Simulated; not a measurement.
**C4N4O4Ti: one molecule under many settings**

Aim: run C4N4O4Ti under a spread of inputs, and see what each costs and gives.

Computed with an electronic-structure code, Gaussian basis. Level: the settings change from run to run.

**1. The molecule**

An earlier PBE0-D4 in a triple-zeta def2 set relaxation fixed the geometry.

SMILES `O=C=[N][Ti]([N]=C=O)([N]=C=O)[N]=C=O`, 13 atoms, charge 0, spin multiplicity 1.

Atoms are counted from 1 here; the program's logs count them from 0.

Bond lengths: O1–C2 1.161 Å, C2–N3 1.204 Å, N3–Ti4 1.866 Å, Ti4–N5 1.866 Å, Ti4–N8 1.866 Å, Ti4–N11 1.866 Å, N5–C6 1.204 Å, C6–O7 1.161 Å, N8–C9 1.204 Å, C9–O10 1.161 Å, N11–C12 1.204 Å, C12–O13 1.161 Å. Angles: O1–C2–N3 180.0°, C2–N3–Ti4 179.8°, N3–Ti4–N5 109.5°, N3–Ti4–N8 109.5°, N3–Ti4–N11 109.5°, N5–Ti4–N8 109.5°, N5–Ti4–N11 109.5°, N8–Ti4–N11 109.5°, Ti4–N5–C6 179.7°, N5–C6–O7 180.0°, Ti4–N8–C9 179.8°, N8–C9–O10 180.0°, Ti4–N11–C12 179.8°, N11–C12–O13 180.0°.

**2. PBE0-DH/cc-pVTZ**

Options: a point charge of 2.00 e beside it.

Contents of in.yaml:

```yaml
crystal:
  periodic: [false, false, false]
  atoms:
    - {symbol: O, position_ang: [-2.619585, -0.782174, 3.228391]}
    - {symbol: C, position_ang: [-1.900586, -0.566396, 2.343375]}
    - {symbol: N, position_ang: [-1.154404, -0.342261, 1.424843]}
    - {symbol: Ti, position_ang: [0.003318, -0.000522, 0.001345]}
    - {symbol: N, position_ang: [0.457202, 1.809845, -0.010795]}
    - {symbol: C, position_ang: [0.743716, 2.979691, -0.019883]}
    - {symbol: O, position_ang: [1.020081, 4.106781, -0.028580]}
    - {symbol: N, position_ang: [1.548914, -1.028500, 0.196040]}
    - {symbol: C, position_ang: [2.544110, -1.695237, 0.321607]}
    - {symbol: O, position_ang: [3.503084, -2.337504, 0.442596]}
    - {symbol: N, position_ang: [-0.838857, -0.441665, -1.604763]}
    - {symbol: C, position_ang: [-1.381744, -0.729701, -2.640637]}
    - {symbol: O, position_ang: [-1.904847, -1.007057, -3.638739]}
basis:
  gaussian: {orbitals: cc-pVTZ, point_charges: [{charge: 2.00, position_ang: [7.364, -0.146, 0.388]}]}
hamiltonian: {xc: {name: PBE0-DH}}
```

Command:

```sh
$ dft run in.yaml --threads 4 --pin off --events-out ev --progress --plain --max-ram 46080MiB --backend cuda --devices 0, --max-vram 37GiB
```

The program printed:

```text
Functional definition: PBE0-DH
  name "PBE0-DH"
  cite "Brémond & Adamo, J. Chem. Phys. 135, 024106 (2011) doi:10.1063/1.3604569"
  cite "Perdew, Burke & Ernzerhof, Phys. Rev. Lett. 77, 3865 (1996) doi:10.1103/PhysRevLett.77.3865"
  parameter a = 1/2
  parameter c = 1/8
  exchange = (1 - a)*pbe_x + a*exact_x
  correlation = (1 - c)*pbe_c + c*(mp2_os + mp2_ss)
2741 factors; integrals over basis functions are off by at most 1.2e-3 eV
mean field evaluation 1: about -41368.3910 eV, gradient 9.8e1 eV
mean field evaluation 2: about -41369.4227 eV, gradient 9.7e1 eV
mean field evaluation 4: about -41377.6988 eV, gradient 6.2e1 eV
mean field evaluation 8: about -41385.2503 eV, gradient 2.1e0 eV
mean field evaluation 16: about -41385.2983 eV, gradient 4.1e-3 eV
mean field -41385.29834439 eV, -1520.8816621937 hartree, gradient 6.8e-6 eV, S^2 0.000000; 0 other end points of the search recorded, 0 dependent functions left out
17 core orbitals not correlated: weight in the atoms' cores, before any rotation towards them, 1.000 or more for the frozen orbitals, at most 0.000 for the correlated occupied ones
reference -41385.29837495 eV, -1520.8816633167 hartree; 36, 36 occupied and 375, 375 virtual orbitals, 2741 factors
second order -92.53527814 eV of doubles, -0.00000000 eV of singles
Total energy: -41396.86528472 eV, -1521.3067394103 hartree
```

Run time: 4.3 s. Hardware: 1 × H100 (card shared with other runs) with 4 threads of AMD EPYC 7R13, shared host; peak host memory 2 GiB.

**3. BLYP/6-31G**

Options: a point charge of 0.50 e beside it, D3(BJ) with three-body dispersion.

Changes to in.yaml since step 2:

```diff
@@ -17,3 +17,4 @@
 basis:
-  gaussian: {orbitals: cc-pVTZ, point_charges: [{charge: 2.00, position_ang: [7.364, -0.146, 0.388]}]}
-hamiltonian: {xc: {name: PBE0-DH}}
+  gaussian: {orbitals: 6-31G, point_charges: [{charge: 0.50, position_ang: [6.820, 0.218, 0.183]}]}
+hamiltonian: {xc: {name: BLYP}, dispersion: d3bjatm}
+output: {forces: true}
```

Command:

```sh
$ dft run in.yaml --threads 4 --pin off --events-out ev --progress --plain --max-ram 46080MiB --backend cpu
```

The program printed, cut to the lines that bear on the results:

```text
Functional definition: BLYP
  name "BLYP"
  cite "Becke, Phys. Rev. A 38, 3098 (1988) doi:10.1103/PhysRevA.38.3098"
  cite "Lee, Yang & Parr, Phys. Rev. B 37, 785 (1988) doi:10.1103/PhysRevB.37.785"
[...]
2051 factors; their error is unknown
[...]
mean field -41407.17885445 eV, -1521.6857561070 hartree, gradient 6.4e-5 eV, S^2 0.000000; 0 other end points of the search recorded, 0 dependent functions left out
[...]
reference -41407.17930607 eV, -1521.6857727039 hartree; 53, 53 occupied and 84, 84 virtual orbitals, 2051 factors
Total energy: -41408.03223568 eV, -1521.7171172888 hartree
Atom 0 at    -2.619585    -0.782174     3.228391 Å, force    -2.861394    -0.861193     3.532544 eV/Å
Atom 1 at    -1.900586    -0.566396     2.343375 Å, force     1.171067     0.361847    -1.478944 eV/Å
Atom 2 at    -1.154404    -0.342261     1.424843 Å, force     1.444573     0.416465    -1.717539 eV/Å
Atom 3 at     0.003318    -0.000522     0.001345 Å, force    -0.482206     0.080665    -0.030119 eV/Å
Atom 4 at     0.457202     1.809845    -0.010795 Å, force    -0.409852    -2.010438     0.017590 eV/Å
Atom 5 at     0.743716     2.979691    -0.019883 Å, force    -0.569136    -2.046429     0.014018 eV/Å
Atom 6 at     1.020081     4.106781    -0.028580 Å, force     1.156772     4.604267    -0.034633 eV/Å
Atom 7 at     1.548914    -1.028500     0.196040 Å, force    -1.223554     0.890172    -0.164647 eV/Å
Atom 8 at     2.544110    -1.695237     0.321607 Å, force    -2.322087     1.431413    -0.275336 eV/Å
Atom 9 at     3.503084    -2.337504     0.442596 Å, force     4.270074    -2.726715     0.519910 eV/Å
Atom 10 at    -0.838857    -0.441665    -1.604763 Å, force     1.059916     0.532702     1.926581 eV/Å
Atom 11 at    -1.381744    -0.729701    -2.640637 Å, force     0.847373     0.467616     1.676997 eV/Å
Atom 12 at    -1.904847    -1.007057    -3.638739 Å, force    -2.082705    -1.109115    -3.991167 eV/Å
Dipole moment:    -0.212491     0.037217    -0.014170 e Å
```

It took 2.2 s on 4 threads of AMD EPYC 7R13, shared host.

Largest force 5.093 eV/Å, dipole 1.04 D.

**4. wPBEh/x2c-TZVPPall**

Options: the search for lower states set to full.

Changes to in.yaml since step 3:

```diff
@@ -17,4 +17,5 @@
 basis:
-  gaussian: {orbitals: 6-31G, point_charges: [{charge: 0.50, position_ang: [6.820, 0.218, 0.183]}]}
-hamiltonian: {xc: {name: BLYP}, dispersion: d3bjatm}
+  gaussian: {orbitals: x2c-TZVPPall}
+hamiltonian: {xc: {name: wPBEh}}
+scf: {lower_state_search: full}
 output: {forces: true}
```

Command:

```sh
$ dft run in.yaml --threads 4 --pin off --events-out ev --progress --plain --max-ram 46080MiB --backend cuda --devices 0, --max-vram 37GiB
```

The program printed, cut to the lines that bear on the results:

```text
Functional definition: wPBEh
  name "wPBEh"
  cite "Heyd, Scuseria & Ernzerhof, J. Chem. Phys. 118, 8207 (2003) doi:10.1063/1.1564060"
  cite "Krukau, Vydrov, Izmaylov & Scuseria, J. Chem. Phys. 125, 224106 (2006) doi:10.1063/1.2404663"
  cite "Heyd & Scuseria, J. Chem. Phys. 120, 7274 (2004) doi:10.1063/1.1668634"
  cite "Ernzerhof & Perdew, J. Chem. Phys. 109, 3313 (1998) doi:10.1063/1.476928"
  cite "Perdew, Burke & Ernzerhof, Phys. Rev. Lett. 77, 3865 (1996) doi:10.1103/PhysRevLett.77.3865"
  parent pbe
[...]
2457 factors; their error is unknown
143 factors; integrals over basis functions are off by at most 3.2e-7 eV
[...]
mean field -41530.42898436 eV, -1526.2151148394 hartree, gradient 6.8e-5 eV, S^2 0.000000; 3 other end points of the search recorded, 0 dependent functions left out
[...]
Atom 3 at     0.003318    -0.000522     0.001345 Å, force     0.000459     0.000564     0.000029 eV/Å
Atom 4 at     0.457202     1.809845    -0.010795 Å, force     0.020144     0.086086    -0.000857 eV/Å
Atom 5 at     0.743716     2.979691    -0.019883 Å, force    -0.000413    -0.003986     0.000128 eV/Å
Atom 6 at     1.020081     4.106781    -0.028580 Å, force    -0.003846    -0.016897     0.000198 eV/Å
Atom 7 at     1.548914    -1.028500     0.196040 Å, force     0.072941    -0.049346     0.009221 eV/Å
Atom 8 at     2.544110    -1.695237     0.321607 Å, force    -0.003213     0.002566    -0.000420 eV/Å
Atom 9 at     3.503084    -2.337504     0.442596 Å, force    -0.014121     0.009712    -0.001790 eV/Å
Atom 10 at    -0.838857    -0.441665    -1.604763 Å, force    -0.039861    -0.021692    -0.076143 eV/Å
Atom 11 at    -1.381744    -0.729701    -2.640637 Å, force     0.001816     0.001309     0.003507 eV/Å
Atom 12 at    -1.904847    -1.007057    -3.638739 Å, force     0.007735     0.004237     0.014773 eV/Å
Dipole moment:     0.000436     0.000527     0.000052 e Å
```

Wall time 7.5 s (1 × H100 (card shared with other runs) with 4 threads of AMD EPYC 7R13, shared host); peak host memory 1.1 GiB.

Largest force 0.089 eV/Å, dipole 0.00 D.

**5. MP2/def2-SVPD**

This run has unrestricted orbitals, the search for lower states set to full.

Changes to in.yaml since step 4:

```diff
@@ -17,4 +17,6 @@
 basis:
-  gaussian: {orbitals: x2c-TZVPPall}
-hamiltonian: {xc: {name: wPBEh}}
+  gaussian: {orbitals: def2-SVPD}
+magnetization: {spin_polarized: true, initial_magnetization: 0}
+hamiltonian: {xc: {name: HF}}
+correlation: {method: mp2}
 scf: {lower_state_search: full}
```

Same command.

The program printed, cut to the lines that bear on the results:

```text
Functional definition: HF
  name "HF"
  cite "Fock, Z. Phys. 61, 126 (1930) doi:10.1007/BF01340294"
  parent pbe
[...]
2842 factors; integrals over basis functions are off by at most 1.1e-3 eV
[...]
mean field -41273.48022711 eV, -1516.7724221767 hartree, gradient 2.1e-6 eV, S^2 0.000000; 5 other end points of the search recorded, 0 dependent functions left out
17 core orbitals not correlated: weight in the atoms' cores, before any rotation towards them, 1.000 or more for the frozen orbitals, at most 0.000 for the correlated occupied ones
reference -41273.48022711 eV, -1516.7724221767 hartree; 36, 36 occupied and 233, 233 virtual orbitals, 2842 factors
second order -60.74290950 eV of doubles, -0.00000000 eV of singles
[...]
Total energy: -41334.22313662 eV, -1519.0046829279 hartree
Atom 0 at    -2.619585    -0.782174     3.228391 Å, force    -1.088201    -0.326274     1.339300 eV/Å
[...]
Atom 3 at     0.003318    -0.000522     0.001345 Å, force     0.000977     0.001202     0.000089 eV/Å
Atom 4 at     0.457202     1.809845    -0.010795 Å, force    -0.497457    -2.017727     0.015077 eV/Å
Atom 5 at     0.743716     2.979691    -0.019883 Å, force     0.062396     0.252412    -0.001858 eV/Å
Atom 6 at     1.020081     4.106781    -0.028580 Å, force     0.418832     1.705536    -0.013044 eV/Å
Atom 7 at     1.548914    -1.028500     0.196040 Å, force    -1.718098     1.149185    -0.216697 eV/Å
Atom 8 at     2.544110    -1.695237     0.321607 Å, force     0.214983    -0.143723     0.027126 eV/Å
Atom 9 at     3.503084    -2.337504     0.442596 Å, force     1.451546    -0.971682     0.183106 eV/Å
Atom 10 at    -0.838857    -0.441665    -1.604763 Å, force     0.937122     0.495363     1.787828 eV/Å
Atom 11 at    -1.381744    -0.729701    -2.640637 Å, force    -0.117213    -0.061783    -0.223841 eV/Å
Atom 12 at    -1.904847    -1.007057    -3.638739 Å, force    -0.791768    -0.419515    -1.510557 eV/Å
Dipole moment:     0.000350     0.000422     0.000042 e Å
```

Run time: 6 s. Hardware: 1 × H100 (card shared with other runs) with 4 threads of AMD EPYC 7R13, shared host; peak host memory 2 GiB.

Largest force 2.078 eV/Å, dipole 0.00 D, ⟨S²⟩ 0.000.

**6. HSE06/def2-TZVP**

Options: D3(BJ) dispersion.

Changes to in.yaml since step 5:

```diff
@@ -17,7 +17,3 @@
 basis:
-  gaussian: {orbitals: def2-SVPD}
-magnetization: {spin_polarized: true, initial_magnetization: 0}
-hamiltonian: {xc: {name: HF}}
-correlation: {method: mp2}
-scf: {lower_state_search: full}
-output: {forces: true}
+  gaussian: {orbitals: def2-TZVP}
+hamiltonian: {xc: {name: HSE06}, dispersion: d3bj}
```

Launched as before.

The program printed, cut to the lines that bear on the results:

```text
Functional definition: HSE06
  name "HSE06"
  cite "Heyd, Scuseria & Ernzerhof, J. Chem. Phys. 118, 8207 (2003) doi:10.1063/1.1564060"
  cite "Krukau, Vydrov, Izmaylov & Scuseria, J. Chem. Phys. 125, 224106 (2006) doi:10.1063/1.2404663"
  cite "Heyd & Scuseria, J. Chem. Phys. 120, 7274 (2004) doi:10.1063/1.1668634"
  cite "Ernzerhof & Perdew, J. Chem. Phys. 109, 3313 (1998) doi:10.1063/1.476928"
  cite "Perdew, Burke & Ernzerhof, Phys. Rev. Lett. 77, 3865 (1996) doi:10.1103/PhysRevLett.77.3865"
  parent pbe
[...]
  # The whole range is PBE's own exchange, as in plane waves. The composition of these papers is wPBEh.
[...]
2410 factors; their error is unknown
148 factors; integrals over basis functions are off by at most 3.1e-7 eV
[...]
mean field -41397.35054021 eV, -1521.3245722208 hartree, gradient 5.3e-5 eV, S^2 0.000000; 0 other end points of the search recorded, 0 dependent functions left out
reference -41397.35059575 eV, -1521.3245742618 hartree; 53, 53 occupied and 364, 364 virtual orbitals, 2410 factors
Total energy: -41397.66235270 eV, -1521.3360311183 hartree
```

It took 2.4 s on 1 × H100 (card shared with other runs) with 4 threads of AMD EPYC 7R13, shared host.

(Continued in part 2 of 2.)
